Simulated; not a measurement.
# CrH₄ (triplet): one geometry, many settings

Aim: run CrH₄ (triplet) at one geometry under a spread of methods and options, and see what each costs and gives.

Program: an electronic-structure code, Gaussian basis. Level of theory: the settings change from run to run. These are calculated values, not measurements.

16 further runs of the same task are left out: 5 that didn't finish, 11 set aside as unsound or not needed.

**1. The geometry**

The geometry is a PBE0/def2-TZVP stationary point (not a proven minimum).

5 atoms, charge 0, spin multiplicity 3.

Atoms are counted from 1 here; the program's logs count them from 0.

Bond lengths: Cr1–H2 1.593 Å, Cr1–H3 1.593 Å, Cr1–H4 1.593 Å, Cr1–H5 1.593 Å. Angles: H2–Cr1–H3 109.5°, H2–Cr1–H4 109.5°, H2–Cr1–H5 109.5°, H3–Cr1–H4 109.5°, H3–Cr1–H5 109.5°, H4–Cr1–H5 109.5°.

**2. CISD/6-31G***

Contents of in.yaml:

```yaml
crystal:
  periodic: [false, false, false]
  atoms:
    - {symbol: Cr, position_ang: [0.000000, 0.000000, 0.000000]}
    - {symbol: H, position_ang: [0.919905, 0.921316, 0.918584]}
    - {symbol: H, position_ang: [-0.921510, -0.917008, 0.921282]}
    - {symbol: H, position_ang: [-0.918360, 0.918550, -0.922890]}
    - {symbol: H, position_ang: [0.919965, -0.922858, -0.916975]}
basis:
  gaussian: {orbitals: "6-31G*", point_charges: [{charge: -1.00, position_ang: [3.732, 0.552, 0.668]}]}
magnetization: {spin_polarized: false, initial_magnetization: 2}
correlation: {active_space: {ras: {orbitals: [8, 2, 29], electrons: 18, max_holes: 2, max_particles: 2}, fixed_orbitals: true}}
accuracy: high
```

Launch:

```bash
$ dft run in.yaml --threads 1 --pin off --events-out ev --progress --plain --max-ram 2393MiB
```

Log:

```text
Functional definition: HF
  name "HF"
  cite "Fock, Z. Phys. 61, 126 (1930) doi:10.1007/BF01340294"
  parent pbe
  exchange = exact_x
  correlation = 0
889 factors; integrals over basis functions are off by at most 3.2e-9 eV
mean field evaluation 1: about -28441.0152 eV, gradient 2.9e1 eV
mean field evaluation 2: about -28441.0401 eV, gradient 2.9e1 eV
mean field evaluation 4: about -28443.4628 eV, gradient 2.9e0 eV
mean field evaluation 8: about -28443.5208 eV, gradient 3.1e-1 eV
mean field evaluation 16: about -28443.5217 eV, gradient 1.9e-8 eV
mean field evaluation 32: about -28443.0677 eV, gradient 8.0e0 eV
mean field evaluation 64: about -28441.2714 eV, gradient 3.2e0 eV
mean field evaluation 96: about -28443.5208 eV, gradient 3.2e-1 eV
mean field -28443.52165533 eV, -1045.2801411221 hartree, gradient 1.9e-8 eV, S^2 2.000000; 5 other end points of the search recorded, 0 dependent functions left out
reference -28443.52165533 eV, -1045.2801411221 hartree; 15, 13 occupied and 29, 31 virtual orbitals, 889 factors
state -28452.84738581 eV, -1045.6228553959 hartree
Total energy: -28452.84738581 eV, -1045.6228553959 hartree
```

It took 6.5 s on 1 thread of AMD EPYC 9B45, shared host.

From the report: 459,257 determinants.

**3. CASSCF(6,6)/def2-mTZVP**

Contents of in.yaml:

```yaml
crystal:
  periodic: [false, false, false]
  atoms:
    - {symbol: Cr, position_ang: [0.000000, 0.000000, 0.000000]}
    - {symbol: H, position_ang: [0.919905, 0.921316, 0.918584]}
    - {symbol: H, position_ang: [-0.921510, -0.917008, 0.921282]}
    - {symbol: H, position_ang: [-0.918360, 0.918550, -0.922890]}
    - {symbol: H, position_ang: [0.919965, -0.922858, -0.916975]}
basis:
  gaussian: {orbitals: def2-mTZVP, fitting: {mean_field: def2-universal-jkfit}}
magnetization: {spin_polarized: false, initial_magnetization: 2}
hamiltonian: {pseudopotentials: {relativity: scalar}}
correlation: {active_space: {window: {electrons: 6, orbitals: 6}, states: [{multiplicity: 3, weights: [1, 1, 1]}]}}
```

The command is unchanged.

Log:

```text
Functional definition: HF
  name "HF"
  cite "Fock, Z. Phys. 61, 126 (1930) doi:10.1007/BF01340294"
  parent pbe
  exchange = exact_x
  correlation = 0
336 factors; integrals over basis functions are off by at most 5.6e-1 eV
mean field evaluation 1: about -28588.1516 eV, gradient 2.2e1 eV
mean field evaluation 2: about -28588.5521 eV, gradient 3.3e1 eV
mean field evaluation 4: about -28590.3893 eV, gradient 1.7e0 eV
mean field evaluation 8: about -28590.3970 eV, gradient 2.6e-6 eV
mean field evaluation 16: about -28586.9484 eV, gradient 4.0e-1 eV
mean field evaluation 32: about -28587.2257 eV, gradient 1.3e0 eV
mean field evaluation 64: about -28587.9409 eV, gradient 2.3e0 eV
mean field -28590.39702261 eV, -1050.6777113138 hartree, gradient 2.6e-6 eV, S^2 2.000000; 7 other end points of the search recorded, 0 dependent functions left out
reference -28590.39702261 eV, -1050.6777113138 hartree; 15, 13 occupied and 30, 32 virtual orbitals, 336 factors
state -28592.05899710 eV, -1050.7387877499 hartree
state -28589.85015674 eV, -1050.6576143636 hartree
state -28589.41692768 eV, -1050.6416934893 hartree
Total energy: -28590.44202717 eV, -1050.6793652010 hartree
Relativity: scalar
```

It took 3.6 s on 1 thread of AMD EPYC 9B45, shared host.

From the report: 400 determinants; active occupations (of the averaged states) 1.96, 1.83, 0.69, 0.68, 0.67, 0.17.

**4. MP2 on ROHF/def2-SVP**

Contents of in.yaml:

```yaml
crystal:
  periodic: [false, false, false]
  atoms:
    - {symbol: Cr, position_ang: [0.000000, 0.000000, 0.000000]}
    - {symbol: H, position_ang: [0.919905, 0.921316, 0.918584]}
    - {symbol: H, position_ang: [-0.921510, -0.917008, 0.921282]}
    - {symbol: H, position_ang: [-0.918360, 0.918550, -0.922890]}
    - {symbol: H, position_ang: [0.919965, -0.922858, -0.916975]}
basis:
  gaussian: {orbitals: def2-SVP, point_charges: [{charge: 1.00, position_ang: [4.917, -0.613, 0.269]}]}
magnetization: {spin_polarized: false, initial_magnetization: 2}
correlation: {method: mp2, electrons: outside_noble_gas}
accuracy: high
scf: {lower_state_search: off}
```

The command is unchanged.

Log (excerpt; [...] marks lines left out):

```text
Functional definition: HF
  name "HF"
  cite "Fock, Z. Phys. 61, 126 (1930) doi:10.1007/BF01340294"
  parent pbe
[...]
1234 factors; integrals over basis functions are off by at most 3.8e-9 eV
[...]
mean field -28442.11365865 eV, -1045.2283981984 hartree, gradient 2.6e-8 eV, S^2 2.000000; 0 other end points of the search recorded, 0 dependent functions left out
9 core orbitals not correlated: weight in the atoms' cores, before any rotation towards them, 0.999 or more for the frozen orbitals, at most 0.000 for the correlated occupied ones
reference -28442.11365865 eV, -1045.2283981984 hartree; 6, 4 occupied and 36, 38 virtual orbitals, 1234 factors
second order -6.18003800 eV of doubles, -0.03888964 eV of singles
Total energy: -28448.33258630 eV, -1045.4569395741 hartree
Checks for a lower state left out: stability, starts, cluster_reference, orbital_swaps, neighbouring_geometries, increment
```

Run time: 0.48 s. Hardware: 1 thread of AMD EPYC 9B45, shared host.

**5. CCSD(T) on ROHF/def2-SVP**

in.yaml, as its differences from that of step 4:

```diff
@@ -9,6 +9,5 @@
 basis:
-  gaussian: {orbitals: def2-SVP, point_charges: [{charge: 1.00, position_ang: [4.917, -0.613, 0.269]}]}
+  gaussian: {orbitals: def2-SVP}
 magnetization: {spin_polarized: false, initial_magnetization: 2}
-correlation: {method: mp2, electrons: outside_noble_gas}
+correlation: {method: ccsd_t, electrons: outside_noble_gas}
 accuracy: high
-scf: {lower_state_search: off}
```

Launched as before.

Log (excerpt; [...] marks lines left out):

```text
Functional definition: HF
  name "HF"
  cite "Fock, Z. Phys. 61, 126 (1930) doi:10.1007/BF01340294"
  parent pbe
[...]
1226 factors; integrals over basis functions are off by at most 3.8e-9 eV
[...]
mean field -28442.05054386 eV, -1045.2260787726 hartree, gradient 2.5e-8 eV, S^2 2.000000; 15 other end points of the search recorded, 0 dependent functions left out
[...]
determinant -28442.05054386 eV, -1045.2260787726 hartree, with singles and doubles -28449.25585715 eV, -1045.4908691522 hartree
determinant -28440.08610640 eV, -1045.1538870276 hartree, with singles and doubles -28447.07212890 eV, -1045.4106186190 hartree
determinant -28439.91729778 eV, -1045.1476834249 hartree, with singles and doubles -28447.01744309 eV, -1045.4086089525 hartree
determinant -28439.65306771 eV, -1045.1379731492 hartree, with singles and doubles -28446.84992163 eV, -1045.4024526526 hartree
[...]
determinant -28439.08770686 eV, -1045.1171965211 hartree, with singles and doubles -28445.30372444 eV, -1045.3456309536 hartree
determinant -28438.90812710 eV, -1045.1105970868 hartree, with singles and doubles -28445.12461025 eV, -1045.3390486288 hartree
determinant -28438.76461831 eV, -1045.1053232358 hartree, with singles and doubles -28445.23827885 eV, -1045.3432258727 hartree
unrestricted determinant -28443.50168435 eV, -1045.2794072020 hartree, S^2 3.2248
9 core orbitals not correlated: weight in the atoms' cores, before any rotation towards them, 0.999 or more for the frozen orbitals, at most 0.000 for the correlated occupied ones
reference -28442.05054386 eV, -1045.2260787726 hartree; 6, 4 occupied and 36, 38 virtual orbitals, 1226 factors
second order -6.18142339 eV of doubles, -0.03892128 eV of singles
cycle   1  -7.20721554 eV  change   -1.9e-3 eV  update   6.3e-3
[...]
cycle  26  -7.22698990 eV  change   5.0e-10 eV  update  9.4e-10
perturbative correction -0.42538393 eV, -0.0156325710 hartree
Total energy: -28449.70291769 eV, -1045.5072983239 hartree
```

Run time: 14 s. Hardware: 1 thread of AMD EPYC 9B45, shared host.

From the report: correlation -7.6524 eV; T1 0.081; largest double amplitude 0.10.

**6. CISD/def2-TZVP**

in.yaml, as its differences from that of step 5:

```diff
@@ -9,5 +9,6 @@
 basis:
-  gaussian: {orbitals: def2-SVP}
+  gaussian: {orbitals: def2-TZVP}
 magnetization: {spin_polarized: false, initial_magnetization: 2}
-correlation: {method: ccsd_t, electrons: outside_noble_gas}
-accuracy: high
+correlation: {active_space: {ras: {orbitals: [8, 2, 54], electrons: 18, max_holes: 2, max_particles: 2}, fixed_orbitals: true}}
+scf: {lower_state_search: full}
+output: {forces: true}
```

Same command.

Log (excerpt; [...] marks lines left out):

```text
Functional definition: HF
  name "HF"
  cite "Fock, Z. Phys. 61, 126 (1930) doi:10.1007/BF01340294"
  parent pbe
[...]
619 factors; integrals over basis functions are off by at most 6.3e-4 eV
[...]
mean field -28446.55646147 eV, -1045.3916681905 hartree, gradient 1.5e-6 eV, S^2 2.000000; 16 other end points of the search recorded, 0 dependent functions left out
reference -28446.55646147 eV, -1045.3916681905 hartree; 15, 13 occupied and 54, 56 virtual orbitals, 619 factors
state -28458.96530163 eV, -1045.8476846554 hartree
[...]
Total energy: -28458.96530163 eV, -1045.8476846554 hartree
Atom 0 at     0.000000     0.000000     0.000000 Å, force     0.000000    -0.000000    -0.000000 eV/Å
Atom 1 at     0.919905     0.921316     0.918584 Å, force    -0.251177    -0.251562    -0.250816 eV/Å
Atom 2 at    -0.921510    -0.917008     0.921282 Å, force     0.251615     0.250386    -0.251553 eV/Å
Atom 3 at    -0.918360     0.918550    -0.922890 Å, force     0.250756    -0.250808     0.251992 eV/Å
Atom 4 at     0.919965    -0.922858    -0.916975 Å, force    -0.251194     0.251984     0.250377 eV/Å
Dipole moment:     0.000000    -0.000000    -0.000000 e Å
```

Wall time 2.5 min (1 thread of AMD EPYC 9B45, shared host); peak memory 0.6 GiB.

From the report: 397,764 determinants.

**7. The runs in one table**

```
                                                          level         correlated  functions  energy (eV)     time
                            CISD/6-31G* (beside a point charge)            valence         44  -28452.8474    6.5 s
CASSCF(6,6)/def2-mTZVP (mean of several states, relativity set)                            45  -28590.4420    3.6 s
                   MP2 on ROHF/def2-SVP (beside a point charge)  outside noble gas         51  -28448.3326   0.48 s
                                       CCSD(T) on ROHF/def2-SVP  outside noble gas         51  -28449.7029     14 s
                                                 CISD/def2-TZVP            valence         69  -28458.9653  2.5 min
```

**8. Outcome**

| quantity | value |
| --- | --- |
| runs | 5 |
| quickest | MP2 on ROHF/def2-SVP (beside a point charge), 0.48 s |
| slowest | CISD/def2-TZVP, 2.5 min |

In words: Total energies in different bases, with other cores or another treatment of relativity can't be set against each other. CISD/def2-TZVP took 310 times as long as MP2 on ROHF/def2-SVP (beside a point charge); the jobs differ in more than the method.
